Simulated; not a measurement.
# YbBPd3 (Pm-3m): comparison of functionals at one structure

A script is to give a comparison of functionals at one structure; the system is YbBPd3 (Pm-3m).

Program: the Python package of the program. The levels of theory stand in the script. These are calculated values, not measurements.

## (1) The structure

Symmetry: Pm-3m, No. 221, cubic system. The conventional cell has a = 4.088 Å, b = 4.088 Å, c = 4.088 Å, α = 90.00°, β = 90.00°, γ = 90.00°. Around Yb (site symmetry m-3m) lie 12 Pd at 2.89 Å. B (site symmetry m-3m) is surrounded by 6 Pd at 2.04 Å. Around Pd (site symmetry 4/mmm) lie 2 B at 2.04 Å.

No structure file is read: the coordinates are typed or built in the script.

## (2) Script

ybbpd3_xc.py

```python
"""One structure of YbBPd3 under several functionals."""

import warnings

import dft
from ase import Atoms

ECUT = 550
KSPACING = 0.29
FILLING = "methfessel_paxton"
SMEARING_WIDTH = 0.05


def main() -> None:
    warnings.simplefilter("ignore", dft.DeckWarning)

    atoms = Atoms(
        ["Yb", "B", "Pd", "Pd", "Pd"],
        scaled_positions=[
            (0.0, 0.0, 0.0),
            (0.5, 0.5, 0.5),
            (0.0, 0.5, 0.5),
            (0.5, 0.0, 0.5),
            (0.5, 0.5, 0.0),
        ],
        cell=[
            (4.088, 0.0, 0.0),
            (0.0, 4.088, 0.0),
            (0.0, 0.0, 4.088),
        ],
        pbc=True,
    )
    crystal = dft.Crystal.from_ase(atoms)

    calculation = crystal.calculation()
    calculation = calculation.basis(ECUT)
    calculation = calculation.kpoints(spacing=KSPACING)
    calculation = calculation.occupations(FILLING, width=SMEARING_WIDTH)
    calculation = calculation.forces().stress()

    rows = []
    for value in ["lda", "blyp", "pbesol"]:
        r = calculation.functional(value).run().report
        rows.append((value, r["free_energy_ev"] / len(r["lattice"]["sites"]), r["n_iterations"], sum(r["stress_gpa"][i][i] for i in range(3)) / 3, max(abs(f) for row in r["forces_ev_ang"] for f in row), r["n_kpoints"]))

    print("  functional   F/atom (eV)    iterations       P (GPa)  max component (eV/A)      k-points")
    for row in rows:
        print(f"{str(row[0]):>12s}  {row[1]:12.5f}  {row[2]:12d}  {row[3]:12.3f}  {row[4]:20.4f}  {row[5]:12d}")


if __name__ == "__main__":
    main()
```

## (3) The input behind the calls

The engine receives this input (first run):

```yaml
crystal:
  lattice:
    - [4.088, 0.0, 0.0]
    - [0.0, 4.088, 0.0]
    - [0.0, 0.0, 4.088]
  atoms:
    - { symbol: Yb, position: [0.0, 0.0, 0.0] }
    - { symbol: B, position: [0.5, 0.5, 0.5] }
    - { symbol: Pd, position: [0.0, 0.5, 0.5] }
    - { symbol: Pd, position: [0.5, 0.0, 0.5] }
    - { symbol: Pd, position: [0.5, 0.5, 0.0] }
basis:
  ecutwfc: 550.0
kpoints:
  mp_grid:
    kspacing: 0.29
hamiltonian:
  xc: lda
scf:
  occupations:
    method: methfessel_paxton
    width: 0.05
output:
  forces: true
  stress: true
```

## (4) Launch

Started as:

```sh
python ybbpd3_xc.py
```

The program printed:

```text
  functional   F/atom (eV)    iterations       P (GPa)  max component (eV/A)      k-points
         lda   -6849.37321            12        16.175                0.0000            20
        blyp   -6987.72368            12        39.055                0.0000            20
      pbesol   -6910.30337            12        21.773                0.0000            20
```

It took 24 s on 1 thread of Arm Neoverse V1, shared host; peak memory 0.47 GiB.

## (5) What changed from run to run

The engine's inputs for the other runs:

Run 2, against run 1:

```diff
@@ -18 +18 @@
-  xc: lda
+  xc: blyp
```

Run 3, against run 1:

```diff
@@ -18 +18 @@
-  xc: lda
+  xc: pbesol
```

Lines on the test bed's own set-up are left out of the output.

## (6) The runs side by side

From the records of these 3 runs:

```
run  functional  energy (eV/atom)  pressure (GPa)  SCF cycles  CPU time (s)
  1         lda        -6849.3732           16.17          12           7.7
  2        blyp        -6987.7237           39.06          12           7.2
  3      pbesol        -6910.3034           21.77          12           7.5
```

Energies are free energies F = E - TS of the smeared occupations. Totals hang on method, basis and potentials, so only like runs compare.

## (7) What came out

| quantity | value |
| --- | --- |
| runs compared | 3 |
| pressure at this cell | 16.2 (lda) to 39.1 GPa (blyp) |

In words: From lowest to highest: LDA (16.2 GPa), PBEsol (21.8 GPa) and BLYP (39.1 GPa). At a fixed cell a lower pressure usually means a smaller equilibrium volume, so LDA prefers the smallest cell and BLYP the largest. Caveats:
- Semilocal functionals put the nearly full 4f shell of Yb too close to the Fermi level.
- BLYP and dispersion corrections can be off by several per cent in the lattices of metals, and by several GPa in the pressure at a fixed cell.
- For a metal this k-point mesh is coarse: on a finer one energies can move by several to tens of meV an atom and pressures by half a GPa or more, differences at one mesh by less.
- Forces vanish by symmetry here and test nothing.
- Pressure is positive in compression.
- Total energies of different functionals can't be compared; pressures, moments and gaps at this one structure can.
